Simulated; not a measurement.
# CHGaN+ (triplet): inputs that go wrong

2 inputs are run for CHGaN+ (triplet) as typed; the log has to tell whether the result can be used and what must change.

The runs use an electronic-structure code, Gaussian basis; the settings change from run to run.

19 further runs of the same task are left out: 6 that didn't finish, 13 set aside as unsound or not needed.

**1. The geometry**

The geometry is a PBE0/def2-TZVP stationary point (not a proven minimum) of the parent state, kept for this charge and spin. No spin-orbit coupling is included. The filled d shell of Ga may be among the frozen orbitals whatever the setting's name suggests; the logs give the count.

4 atoms, charge 1, spin multiplicity 3.

Atoms are counted from 1 here; the program's logs count them from 0.

Bond lengths: Ga1–C2 1.835 Å, C2–N3 1.210 Å, N3–H4 1.011 Å. Angles: Ga1–C2–N3 173.7°, C2–N3–H4 130.3°.

Coordinates:

```xyz
4

Ga    0.0000   -0.1200    2.1607
C     0.0000   -0.1096    0.3255
N     0.0000   -0.2350   -0.8779
H     0.0000    0.4646   -1.6084
```

**2. Input 1**

File in.yaml:

```yaml
crystal:
  periodic: [false, false, false]
  atoms:
    - {symbol: Ga, position_ang: [0.000000, -0.120036, 2.160747]}
    - {symbol: C, position_ang: [0.000004, -0.109565, 0.325504]}
    - {symbol: N, position_ang: [-0.000001, -0.234964, -0.877884]}
    - {symbol: H, position_ang: [-0.000002, 0.464565, -1.608367]}
basis:
  gaussian: {orbitals: cc-pVDZ}
total_charge: 1
correlation: {method: sc_nevpt2, electrons: outside_noble_gas, active_space: {window: {electrons: 4, orbitals: 4}}}
magnetization: {spin_polarized: true, initial_magnetization: 2}
```

Started as:

```bash
$ dft run in.yaml --threads 1 --pin off --events-out ev --progress --plain --max-ram 2393MiB
```

What it wrote:

```text
Error: invalid value for `correlation.active_space`: it starts from restricted Hartree–Fock orbitals; set hamiltonian.xc: hf without magnetization.spin_polarized
```

Run time: 0.03 s. Hardware: 1 thread of Arm Neoverse V1, shared host.

Diagnosis: The run was refused. An active space is asked on unrestricted orbitals. To mend it, drop spin_polarized: true.

**3. Input 2**

File in.yaml:

```yaml
crystal:
  periodic: [false, false, false]
  atoms:
    - {symbol: Ga, position_ang: [0.000000, -0.226832, 4.083164]}
    - {symbol: C, position_ang: [0.000008, -0.207045, 0.615105]}
    - {symbol: N, position_ang: [-0.000002, -0.444011, -1.658937]}
    - {symbol: H, position_ang: [-0.000004, 0.877888, -3.039331]}
basis:
  gaussian: {orbitals: cc-pVDZ}
total_charge: 1
magnetization: {spin_polarized: false, initial_magnetization: 2}
hamiltonian: {xc: hf}
output: {orbitals: {seedname: orbitals}}
```

Same command.

What it wrote, shortened:

```text
Functional definition: HF
  name "HF"
  cite "Fock, Z. Phys. 61, 126 (1930) doi:10.1007/BF01340294"
  parent pbe
[...]
637 factors; integrals over basis functions are off by at most 9.5e-4 eV
[...]
mean field -54841.69464151 eV, -2015.3951050396 hartree, gradient 2.7e-6 eV, S^2 2.000000; 14 other end points of the search recorded, 0 dependent functions left out
reference -54841.69464151 eV, -2015.3951050396 hartree; 23, 21 occupied and 37, 39 virtual orbitals, 637 factors
Total energy: -54841.69464151 eV, -2015.3951050396 hartree
```

It took 15 s on 1 thread of Arm Neoverse V1, shared host.

**Diagnosis.** The run converged, which proves nothing about the input. The coordinates are scaled by the bohr-ångström factor. The shortest distance is 1.91 Å, against 1.01 Å in the geometry of step 1. Its energy belongs to another geometry. To mend it, restore the coordinates in ångström.

**4. Summary**

```tsv
input	level	ended	cause	time
1	NEVPT2(4,4)/cc-pVDZ	refused	an active space is asked on unrestricted orbitals	0.03 s
2	HF/cc-pVDZ	converged	the coordinates are scaled by the bohr-ångström factor	15 s
```

1 refused, 1 converged. The input that converges on a wrong geometry or spin is the dangerous one: no error points at it, so geometry and ⟨S²⟩ have to be checked.
